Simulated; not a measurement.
# C2H4GaN: single points with varied inputs

Aim: run C2H4GaN under a spread of inputs, and see what each costs and gives.

Computed with an electronic-structure code, Gaussian basis. Level: the settings change from run to run.

## 1. The geometry

The geometry comes from an earlier relaxation with PBE0-D4 in a triple-zeta def2 set; it is a stationary point, not always the lowest conformer.

SMILES `N=C=[CH][GaH2]`, 8 atoms, charge 0, spin multiplicity 1.

Atoms are counted from 1 here; the program's logs count them from 0.

Bond lengths: N1–C2 1.214 Å, N1–H5 1.014 Å, C2–C3 1.309 Å, C3–Ga4 1.931 Å, C3–H6 1.084 Å, Ga4–H7 1.565 Å, Ga4–H8 1.565 Å. Angles: C2–N1–H5 119.2°, N1–C2–C3 173.8°, C2–C3–Ga4 119.1°, C2–C3–H6 118.2°, Ga4–C3–H6 122.7°, C3–Ga4–H7 118.3°, C3–Ga4–H8 118.1°, H7–Ga4–H8 123.7°.

## 2. RPA/cc-pVDZ

This run has charge +1, multiplicity 2, restricted open-shell orbitals, a grid of angular degree 23.

Contents of in.yaml:

```yaml
crystal:
  periodic: [false, false, false]
  atoms:
    - {symbol: N, position_ang: [0.336931, 2.061676, -0.854554]}
    - {symbol: C, position_ang: [0.365594, 1.114943, -0.095964]}
    - {symbol: C, position_ang: [0.472338, 0.025698, 0.622840]}
    - {symbol: Ga, position_ang: [-0.381349, -1.593632, 0.007208]}
    - {symbol: H, position_ang: [-0.411434, 2.740572, -0.770248]}
    - {symbol: H, position_ang: [1.040500, 0.073935, 1.545156]}
    - {symbol: H, position_ang: [-0.231943, -2.886448, 0.876279]}
    - {symbol: H, position_ang: [-1.190637, -1.536754, -1.330727]}
basis:
  gaussian: {orbitals: cc-pVDZ, final_grid: {core_spheres: 8, valence_spheres: 7, degree: 23}}
total_charge: 1
magnetization: {spin_polarized: false, initial_magnetization: 1}
hamiltonian: {xc: {name: HF}}
correlation: {method: rpa}
```

On the command line:

```bash
$ dft run in.yaml --threads 2 --pin off --events-out ev --progress --plain --max-ram 4352MiB
```

Log:

```text
Functional definition: HF
  name "HF"
  cite "Fock, Z. Phys. 61, 126 (1930) doi:10.1007/BF01340294"
  parent pbe
  exchange = exact_x
  correlation = 0
896 factors; integrals over basis functions are off by at most 1.1e-3 eV
mean field evaluation 1: about -55920.3532 eV, gradient 4.5e1 eV
mean field evaluation 2: about -55920.5269 eV, gradient 4.5e1 eV
mean field evaluation 4: about -55928.8341 eV, gradient 1.2e1 eV
mean field evaluation 8: about -55929.6185 eV, gradient 1.2e0 eV
mean field evaluation 16: about -55929.6721 eV, gradient 8.0e-4 eV
mean field evaluation 32: about -55928.5075 eV, gradient 8.6e0 eV
mean field evaluation 64: about -55929.6632 eV, gradient 4.4e-1 eV
mean field -55929.67213740 eV, -2055.3775405559 hartree, gradient 3.1e-6 eV, S^2 0.750000; 5 other end points of the search recorded, 0 dependent functions left out
mean field evaluation 96: about -55928.8372 eV, gradient 6.3e0 eV
12 core orbitals not correlated: weight in the atoms' cores, before any rotation towards them, 1.000 or more for the frozen orbitals, at most 0.000 for the correlated occupied ones
reference -55929.67213740 eV, -2055.3775405559 hartree; 15, 14 occupied and 62, 63 virtual orbitals, 896 factors
Total energy: -55944.40619713 eV, -2055.9190072641 hartree
```

It took 6.5 s on 2 threads of Arm Neoverse V1, shared host; peak memory 0.25 GiB.

## 3. B2GP-PLYP/def2-TZVPD

Options: charge +1, multiplicity 2, atoms shaken by 0.08 Å, the search for lower states set to full.

Contents of in.yaml:

```yaml
crystal:
  periodic: [false, false, false]
  atoms:
    - {symbol: N, position_ang: [0.248532, 2.018471, -0.777972]}
    - {symbol: C, position_ang: [0.304503, 1.297204, -0.323180]}
    - {symbol: C, position_ang: [0.535679, -0.010133, 0.583607]}
    - {symbol: Ga, position_ang: [-0.297746, -1.556676, -0.032501]}
    - {symbol: H, position_ang: [-0.488517, 2.684768, -0.857973]}
    - {symbol: H, position_ang: [1.054367, 0.253362, 1.607067]}
    - {symbol: H, position_ang: [-0.253779, -2.988405, 0.869803]}
    - {symbol: H, position_ang: [-1.099428, -1.597739, -1.456424]}
basis:
  gaussian: {orbitals: def2-TZVPD}
total_charge: 1
magnetization: {spin_polarized: true, initial_magnetization: 1}
hamiltonian: {xc: {name: B2GP-PLYP}}
scf: {lower_state_search: full}
```

The command is unchanged.

Log (excerpt; [...] marks lines left out):

```text
Functional definition: B2GP-PLYP
  name "B2GP-PLYP"
  cite "Karton, Tarnopolsky, Lamère, Schatz & Martin, J. Phys. Chem. A 112, 12868 (2008) doi:10.1021/jp801805p"
  cite "Becke, Phys. Rev. A 38, 3098 (1988) doi:10.1103/PhysRevA.38.3098"
  cite "Lee, Yang & Parr, Phys. Rev. B 37, 785 (1988) doi:10.1103/PhysRevB.37.785"
[...]
1349 factors; integrals over basis functions are off by at most 9.9e-4 eV
[...]
mean field -55960.67551406 eV, -2056.5168936334 hartree, gradient 7.0e-6 eV, S^2 0.757432; 4 other end points of the search recorded, 0 dependent functions left out
12 core orbitals not correlated: weight in the atoms' cores, before any rotation towards them, 1.000 or more for the frozen orbitals, at most 0.000 for the correlated occupied ones
reference -55960.67563892 eV, -2056.5168982219 hartree; 15, 14 occupied and 174, 175 virtual orbitals, 1349 factors
second order -20.27675106 eV of doubles, -0.00000000 eV of singles
Total energy: -55967.97526930 eV, -2056.7851546905 hartree
```

Run time: 37 s. Hardware: 2 threads of Arm Neoverse V1, shared host; peak memory 0.97 GiB.

⟨S²⟩ 0.757.

## 4. revPBE/def2-TZVP

Set apart from the defaults: atoms shaken by 0.08 Å, finite nuclei, D3(BJ) dispersion.

Contents of in.yaml:

```yaml
crystal:
  periodic: [false, false, false]
  atoms:
    - {symbol: N, position_ang: [0.293756, 1.923242, -0.884787]}
    - {symbol: C, position_ang: [0.480714, 1.076661, -0.017942]}
    - {symbol: C, position_ang: [0.553242, -0.007124, 0.621621]}
    - {symbol: Ga, position_ang: [-0.330185, -1.514528, 0.152219]}
    - {symbol: H, position_ang: [-0.331895, 2.676738, -0.777758]}
    - {symbol: H, position_ang: [1.027269, 0.129723, 1.465049]}
    - {symbol: H, position_ang: [-0.226560, -3.038181, 0.918421]}
    - {symbol: H, position_ang: [-1.268277, -1.610425, -1.294365]}
basis:
  gaussian: {orbitals: def2-TZVP, nuclear_model: gaussian}
hamiltonian: {xc: {name: revPBE}, dispersion: d3bj}
```

Same command.

Log:

```text
Functional definition: revPBE
  name "revPBE"
  cite "Zhang & Yang, Phys. Rev. Lett. 80, 890 (1998) doi:10.1103/PhysRevLett.80.890"
  cite "Perdew, Burke & Ernzerhof, Phys. Rev. Lett. 77, 3865 (1996) doi:10.1103/PhysRevLett.77.3865"
  parameter kappa = 1.245
  parameter beta = 0.06672455060314922
  exchange = pbe_x(kappa = kappa, mu = beta*pi^2/3)
  correlation = pbe_c(beta = beta)
1059 factors; their error is unknown
mean field evaluation 1: about -55988.4534 eV, gradient 8.1e1 eV
mean field evaluation 2: about -55946.5888 eV, gradient 1.4e2 eV
mean field evaluation 4: about -55999.7571 eV, gradient 2.3e1 eV
mean field evaluation 8: about -56001.0453 eV, gradient 3.8e-1 eV
mean field evaluation 16: about -56001.0221 eV, gradient 2.5e-4 eV
mean field -56001.02208143 eV, -2057.9996026364 hartree, gradient 4.2e-5 eV, S^2 0.000000; 0 other end points of the search recorded, 0 dependent functions left out
reference -56001.02213195 eV, -2057.9996044931 hartree; 27, 27 occupied and 138, 138 virtual orbitals, 1059 factors
Total energy: -56001.37182326 eV, -2058.0124554118 hartree
```

Run time: 2 s. Hardware: 2 threads of Arm Neoverse V1, shared host.

## 5. PBE0-DH/def2-TZVPP

Set apart from the defaults: multiplicity 3, finite nuclei, the search for lower states set to light.

Contents of in.yaml:

```yaml
crystal:
  periodic: [false, false, false]
  atoms:
    - {symbol: N, position_ang: [0.336931, 2.061676, -0.854554]}
    - {symbol: C, position_ang: [0.365594, 1.114943, -0.095964]}
    - {symbol: C, position_ang: [0.472338, 0.025698, 0.622840]}
    - {symbol: Ga, position_ang: [-0.381349, -1.593632, 0.007208]}
    - {symbol: H, position_ang: [-0.411434, 2.740572, -0.770248]}
    - {symbol: H, position_ang: [1.040500, 0.073935, 1.545156]}
    - {symbol: H, position_ang: [-0.231943, -2.886448, 0.876279]}
    - {symbol: H, position_ang: [-1.190637, -1.536754, -1.330727]}
basis:
  gaussian: {orbitals: def2-TZVPP, nuclear_model: gaussian}
magnetization: {spin_polarized: true, initial_magnetization: 2}
hamiltonian: {xc: {name: PBE0-DH}}
scf: {lower_state_search: light}
output: {forces: true}
```

Launched as before.

Log (excerpt; [...] marks lines left out):

```text
Functional definition: PBE0-DH
  name "PBE0-DH"
  cite "Brémond & Adamo, J. Chem. Phys. 135, 024106 (2011) doi:10.1063/1.3604569"
  cite "Perdew, Burke & Ernzerhof, Phys. Rev. Lett. 77, 3865 (1996) doi:10.1103/PhysRevLett.77.3865"
[...]
1206 factors; integrals over basis functions are off by at most 8.4e-4 eV
[...]
mean field -55985.42884914 eV, -2057.4265619193 hartree, gradient 8.7e-6 eV, S^2 2.011172; 4 other end points of the search recorded, 0 dependent functions left out
12 core orbitals not correlated: weight in the atoms' cores, before any rotation towards them, 1.000 or more for the frozen orbitals, at most 0.000 for the correlated occupied ones
reference -55985.42887182 eV, -2057.4265627527 hartree; 16, 14 occupied and 169, 171 virtual orbitals, 1206 factors
second order -24.58598145 eV of doubles, -0.00000000 eV of singles
[...]
Total energy: -55988.50211950 eV, -2057.5395025218 hartree
Atom 0 at     0.336931     2.061676    -0.854554 Å, force    -0.165586    -1.080681     0.854808 eV/Å
Atom 1 at     0.365594     1.114943    -0.095964 Å, force     0.250208     4.163236    -2.197937 eV/Å
Atom 2 at     0.472338     0.025698     0.622840 Å, force     0.469752    -2.666307     1.784436 eV/Å
Atom 3 at    -0.381349    -1.593632     0.007208 Å, force    -0.494617    -1.460762    -0.151968 eV/Å
Atom 4 at    -0.411434     2.740572    -0.770248 Å, force    -0.179783     0.619189    -0.394310 eV/Å
Atom 5 at     1.040500     0.073935     1.545156 Å, force    -0.074700    -0.048590    -0.047734 eV/Å
Atom 6 at    -0.231943    -2.886448     0.876279 Å, force     0.072117     0.268121     0.014160 eV/Å
Atom 7 at    -1.190637    -1.536754    -1.330727 Å, force     0.122611     0.205794     0.138545 eV/Å
Dipole moment:     0.114344     0.805636     0.262971 e Å
```

It took 53 s on 2 threads of Arm Neoverse V1, shared host; peak memory 0.99 GiB.

Largest force 4.714 eV/Å, dipole 4.11 D, ⟨S²⟩ 2.011.

## 6. CAM-B3LYP/def2-SVP

Set apart from the defaults: charge +1, multiplicity 2, atoms shaken by 0.08 Å, a point charge of -1.00 e beside it.

Contents of in.yaml:

```yaml
crystal:
  periodic: [false, false, false]
  atoms:
    - {symbol: N, position_ang: [0.323380, 2.202947, -0.911765]}
    - {symbol: C, position_ang: [0.387635, 1.145383, -0.086817]}
    - {symbol: C, position_ang: [0.673117, -0.015296, 0.671150]}
    - {symbol: Ga, position_ang: [-0.412766, -1.505415, -0.045929]}
    - {symbol: H, position_ang: [-0.362917, 2.713258, -0.827935]}
    - {symbol: H, position_ang: [1.184635, 0.139741, 1.765514]}
    - {symbol: H, position_ang: [-0.280159, -2.839336, 0.741505]}
    - {symbol: H, position_ang: [-1.183776, -1.370340, -1.321163]}
basis:
  gaussian: {orbitals: def2-SVP, point_charges: [{charge: -1.00, position_ang: [4.267, -0.474, 0.625]}]}
total_charge: 1
magnetization: {spin_polarized: true, initial_magnetization: 1}
hamiltonian: {xc: {name: CAM-B3LYP}}
output: {forces: true}
```

Same command.

Log (excerpt; [...] marks lines left out):

```text
Functional definition: CAM-B3LYP
  name "CAM-B3LYP"
  cite "Yanai, Tew & Handy, Chem. Phys. Lett. 393, 51 (2004) doi:10.1016/j.cplett.2004.06.011"
  cite "Iikura, Tsuneda, Yanai & Hirao, J. Chem. Phys. 115, 3540 (2001) doi:10.1063/1.1383587"
  cite "Becke, Phys. Rev. A 38, 3098 (1988) doi:10.1103/PhysRevA.38.3098"
  cite "Lee, Yang & Parr, Phys. Rev. B 37, 785 (1988) doi:10.1103/PhysRevB.37.785"
  cite "Vosko, Wilk & Nusair, Can. J. Phys. 58, 1200 (1980) doi:10.1139/p80-159"
[...]
  # Exact exchange under (alpha + beta erf(omega r))/r, Becke's under what is left of 1/r.
[...]
963 factors; integrals over basis functions are off by at most 1.1e-3 eV
255 factors; integrals over basis functions are off by at most 8.6e-6 eV
[...]
mean field -55989.34350619 eV, -2057.5704229123 hartree, gradient 6.0e-5 eV, S^2 0.775881; 2 other end points of the search recorded, 0 dependent functions left out
[...]
reference -55989.34362457 eV, -2057.5704272627 hartree; 27, 26 occupied and 67, 68 virtual orbitals, 963 factors
Total energy: -55989.34362457 eV, -2057.5704272627 hartree
Atom 0 at     0.323380     2.202947    -0.911765 Å, force     9.749620   -15.874233     5.716316 eV/Å
Atom 1 at     0.387635     1.145383    -0.086817 Å, force     1.511771     5.707365    -4.245072 eV/Å
Atom 2 at     0.673117    -0.015296     0.671150 Å, force     0.252206     3.611744     0.910258 eV/Å
Atom 3 at    -0.412766    -1.505415    -0.045929 Å, force     0.551113    -2.002502     0.523829 eV/Å
Atom 4 at    -0.362917     2.713258    -0.827935 Å, force    -9.905141     8.159741     0.468148 eV/Å
Atom 5 at     1.184635     0.139741     1.765514 Å, force    -0.795251    -0.468721    -2.788461 eV/Å
Atom 6 at    -0.280159    -2.839336     0.741505 Å, force    -0.073001     0.206405     0.131157 eV/Å
Atom 7 at    -1.183776    -1.370340    -1.321163 Å, force    -0.466455     0.541624    -0.721566 eV/Å
Dipole moment:     0.374937     0.853106     0.401359 e Å
```

Run time: 6 s. Hardware: 2 threads of Arm Neoverse V1, shared host; peak memory 0.29 GiB.

Largest force 19.486 eV/Å, ⟨S²⟩ 0.776.

## 7. wB97M-V/def2-TZVPD

This run has unrestricted orbitals, density fitting with cc-pVTZ-jkfit.

Contents of in.yaml:

```yaml
crystal:
  periodic: [false, false, false]
  atoms:
    - {symbol: N, position_ang: [0.336931, 2.061676, -0.854554]}
    - {symbol: C, position_ang: [0.365594, 1.114943, -0.095964]}
    - {symbol: C, position_ang: [0.472338, 0.025698, 0.622840]}
    - {symbol: Ga, position_ang: [-0.381349, -1.593632, 0.007208]}
    - {symbol: H, position_ang: [-0.411434, 2.740572, -0.770248]}
    - {symbol: H, position_ang: [1.040500, 0.073935, 1.545156]}
    - {symbol: H, position_ang: [-0.231943, -2.886448, 0.876279]}
    - {symbol: H, position_ang: [-1.190637, -1.536754, -1.330727]}
basis:
  gaussian: {orbitals: def2-TZVPD, fitting: {mean_field: cc-pVTZ-jkfit}}
magnetization: {spin_polarized: true, initial_magnetization: 0}
hamiltonian: {xc: {name: wB97M-V}}
output: {forces: true}
```

Same command.

Log (excerpt; [...] marks lines left out):

```text
Functional definition: wB97M-V
  name "wB97M-V"
  cite "Mardirossian & Head-Gordon, J. Chem. Phys. 144, 214110 (2016) doi:10.1063/1.4952647"
  cite "Becke, J. Chem. Phys. 107, 8554 (1997) doi:10.1063/1.475007"
  cite "Vydrov & Van Voorhis, J. Chem. Phys. 133, 244103 (2010) doi:10.1063/1.3521275"
  # Of w^i u^j: cxij and so on, Table III.
[...]
  gx(w, u) = 1 - cx + cx01*u + cx10*w
  gss(w, u) = css00 + css04*u^4 + css10*w + css20*w^2 + css43*w^4*u^3
  gos(w, u) = cos00 + cos10*w + (cos20 + cos21*u)*w^2 + (cos60 + cos61*u)*w^6
[...]
      + integral(e_c_pw_mod_opposite_spin*gos(b97_w_opposite, b97_u_opposite)) + vv10(b, c)
564 factors; integrals over basis functions are off by at most 4.9e-1 eV
564 factors; integrals over basis functions are off by at most 7.9e-4 eV
[...]
mean field -56002.62567753 eV, -2058.0585337061 hartree, gradient 2.3e-5 eV, S^2 0.000000; 0 other end points of the search recorded, 0 dependent functions left out
[...]
reference -56002.62574057 eV, -2058.0585360227 hartree; 27, 27 occupied and 174, 174 virtual orbitals, 564 factors
Total energy: -56002.62574057 eV, -2058.0585360227 hartree
Atom 0 at     0.336931     2.061676    -0.854554 Å, force     0.029198     0.105343    -0.102159 eV/Å
Atom 1 at     0.365594     1.114943    -0.095964 Å, force     0.002744    -0.036328     0.038683 eV/Å
Atom 2 at     0.472338     0.025698     0.622840 Å, force     0.004912    -0.092492     0.096770 eV/Å
Atom 3 at    -0.381349    -1.593632     0.007208 Å, force    -0.034881    -0.059189    -0.022494 eV/Å
Atom 4 at    -0.411434     2.740572    -0.770248 Å, force    -0.010336    -0.037209     0.039756 eV/Å
Atom 5 at     1.040500     0.073935     1.545156 Å, force    -0.022047     0.053638    -0.063324 eV/Å
Atom 6 at    -0.231943    -2.886448     0.876279 Å, force    -0.016140     0.073756    -0.063798 eV/Å
Atom 7 at    -1.190637    -1.536754    -1.330727 Å, force     0.046551    -0.007519     0.076565 eV/Å
Dipole moment:    -0.178115     0.124120     0.193865 e Å
```

Run time: 25 s. Hardware: 2 threads of Arm Neoverse V1, shared host; peak memory 0.79 GiB.

Largest force 0.150 eV/Å, dipole 1.40 D, ⟨S²⟩ 0.000.

## 8. PBE0-DH/def2-TZVPP

in.yaml: that of step 7 with these lines changed.

```diff
@@ -12,5 +12,3 @@
 basis:
-  gaussian: {orbitals: def2-TZVPD, fitting: {mean_field: cc-pVTZ-jkfit}}
-magnetization: {spin_polarized: true, initial_magnetization: 0}
-hamiltonian: {xc: {name: wB97M-V}}
-output: {forces: true}
+  gaussian: {orbitals: def2-TZVPP}
+hamiltonian: {xc: {name: PBE0-DH}}
```

Same command.

Log (excerpt; [...] marks lines left out):

```text
Functional definition: PBE0-DH
  name "PBE0-DH"
  cite "Brémond & Adamo, J. Chem. Phys. 135, 024106 (2011) doi:10.1063/1.3604569"
  cite "Perdew, Burke & Ernzerhof, Phys. Rev. Lett. 77, 3865 (1996) doi:10.1103/PhysRevLett.77.3865"
[...]
1206 factors; integrals over basis functions are off by at most 8.4e-4 eV
[...]
mean field -55989.59857356 eV, -2057.5797964655 hartree, gradient 3.6e-6 eV, S^2 0.000000; 0 other end points of the search recorded, 0 dependent functions left out
12 core orbitals not correlated: weight in the atoms' cores, before any rotation towards them, 1.000 or more for the frozen orbitals, at most 0.000 for the correlated occupied ones
reference -55989.59859380 eV, -2057.5797972090 hartree; 15, 15 occupied and 170, 170 virtual orbitals, 1206 factors
second order -25.15125905 eV of doubles, -0.00000000 eV of singles
Total energy: -55992.74250118 eV, -2057.6953336742 hartree
```

Run time: 6.5 s. Hardware: 2 threads of Arm Neoverse V1, shared host; peak memory 0.42 GiB.

## 9. RPBE/aug-cc-pVDZ

in.yaml: that of step 8 with these lines changed.

```diff
@@ -12,3 +12,4 @@
 basis:
-  gaussian: {orbitals: def2-TZVPP}
-hamiltonian: {xc: {name: PBE0-DH}}
+  gaussian: {orbitals: aug-cc-pVDZ}
+hamiltonian: {xc: {name: RPBE}}
+output: {forces: true}
```

Same command.

Log (excerpt; [...] marks lines left out):

```text
Functional definition: RPBE
  name "RPBE"
  cite "Hammer, Hansen & Nørskov, Phys. Rev. B 59, 7413 (1999) doi:10.1103/PhysRevB.59.7413"
  cite "Perdew, Burke & Ernzerhof, Phys. Rev. Lett. 77, 3865 (1996) doi:10.1103/PhysRevLett.77.3865"
[...]
1380 factors; their error is unknown
[...]
mean field -56003.32025467 eV, -2058.0840589452 hartree, gradient 2.3e-5 eV, S^2 0.000000; 0 other end points of the search recorded, 0 dependent functions left out
[...]
reference -56003.32032734 eV, -2058.0840616159 hartree; 27, 27 occupied and 114, 114 virtual orbitals, 1380 factors
Total energy: -56003.32032734 eV, -2058.0840616159 hartree
Atom 0 at     0.336931     2.061676    -0.854554 Å, force     0.337276     1.305515    -1.385274 eV/Å
Atom 1 at     0.365594     1.114943    -0.095964 Å, force    -0.111555    -0.364370     0.565266 eV/Å
Atom 2 at     0.472338     0.025698     0.622840 Å, force     0.085954    -0.847627     0.462393 eV/Å
Atom 3 at    -0.381349    -1.593632     0.007208 Å, force    -0.120977    -0.270754    -0.063798 eV/Å
Atom 4 at    -0.411434     2.740572    -0.770248 Å, force    -0.381783     0.389385     0.006932 eV/Å
Atom 5 at     1.040500     0.073935     1.545156 Å, force     0.278720    -0.033687     0.472826 eV/Å
Atom 6 at    -0.231943    -2.886448     0.876279 Å, force     0.023813    -0.191878     0.133323 eV/Å
Atom 7 at    -1.190637    -1.536754    -1.330727 Å, force    -0.111449     0.013416    -0.191667 eV/Å
Dipole moment:    -0.152990     0.165948     0.183422 e Å
```

It took 3.2 s on 2 threads of Arm Neoverse V1, shared host.

Largest force 1.933 eV/Å, dipole 1.40 D.

## 10. BHLYP/STO-3G

in.yaml: that of step 9 with these lines changed.

```diff
@@ -12,4 +12,3 @@
 basis:
-  gaussian: {orbitals: aug-cc-pVDZ}
-hamiltonian: {xc: {name: RPBE}}
-output: {forces: true}
+  gaussian: {orbitals: STO-3G}
+hamiltonian: {xc: {name: BHLYP}}
```

The command is unchanged.

Log (excerpt; [...] marks lines left out):

```text
Functional definition: BHLYP
  name "BHLYP"
  cite "Becke, J. Chem. Phys. 98, 1372 (1993) doi:10.1063/1.464304"
  cite "Becke, Phys. Rev. A 38, 3098 (1988) doi:10.1103/PhysRevA.38.3098"
  cite "Lee, Yang & Parr, Phys. Rev. B 37, 785 (1988) doi:10.1103/PhysRevB.37.785"
[...]
439 factors; integrals over basis functions are off by at most 6.4e-5 eV
[...]
mean field -55341.71863388 eV, -2033.7706478310 hartree, gradient 5.0e-6 eV, S^2 0.000000; 12 other end points of the search recorded, 0 dependent functions left out
reference -55341.71876589 eV, -2033.7706526822 hartree; 27, 27 occupied and 10, 10 virtual orbitals, 439 factors
Total energy: -55341.71876589 eV, -2033.7706526822 hartree
```

It took 3.6 s on 2 threads of Arm Neoverse V1, shared host.

## 11. All runs side by side

```tsv
level	charge	multiplicity	geometry	functions	energy (eV)	time
RPA/cc-pVDZ	1	2	relaxed	89	-55944.406	6.5 s
B2GP-PLYP/def2-TZVPD	1	2	shaken	201	-55967.975	37 s
revPBE/def2-TZVP	0	1	shaken	165	-56001.372	2 s
PBE0-DH/def2-TZVPP	0	3	relaxed	197	-55988.502	53 s
CAM-B3LYP/def2-SVP	1	2	shaken, point charge	94	-55989.344	6 s
wB97M-V/def2-TZVPD	0	1	relaxed	201	-56002.626	25 s
PBE0-DH/def2-TZVPP	0	1	relaxed	197	-55992.743	6.5 s
RPBE/aug-cc-pVDZ	0	1	relaxed	141	-56003.320	3.2 s
BHLYP/STO-3G	0	1	relaxed	37	-55341.719	3.6 s
```

## 12. Summary of results

| quantity | value |
| --- | --- |
| runs | 9 |
| quickest | revPBE/def2-TZVP, 2 s |
| slowest | PBE0-DH/def2-TZVPP, 53 s |
| spread of total energies, same state and geometry | 661.6 eV |
| dipole, same state and geometry | 1.40 to 1.40 D |

What this shows: Run time spans a factor of 26, from revPBE/def2-TZVP to PBE0-DH/def2-TZVPP. The jobs differ in tasks and options as well as level. The totals spread over 662 eV; they can't be compared across methods or bases. At the PBE0-D4/def2-TZVP geometry and in the same state, runs without warnings or point charges leave forces up to 1.93 eV/Å (RPBE/aug-cc-pVDZ).
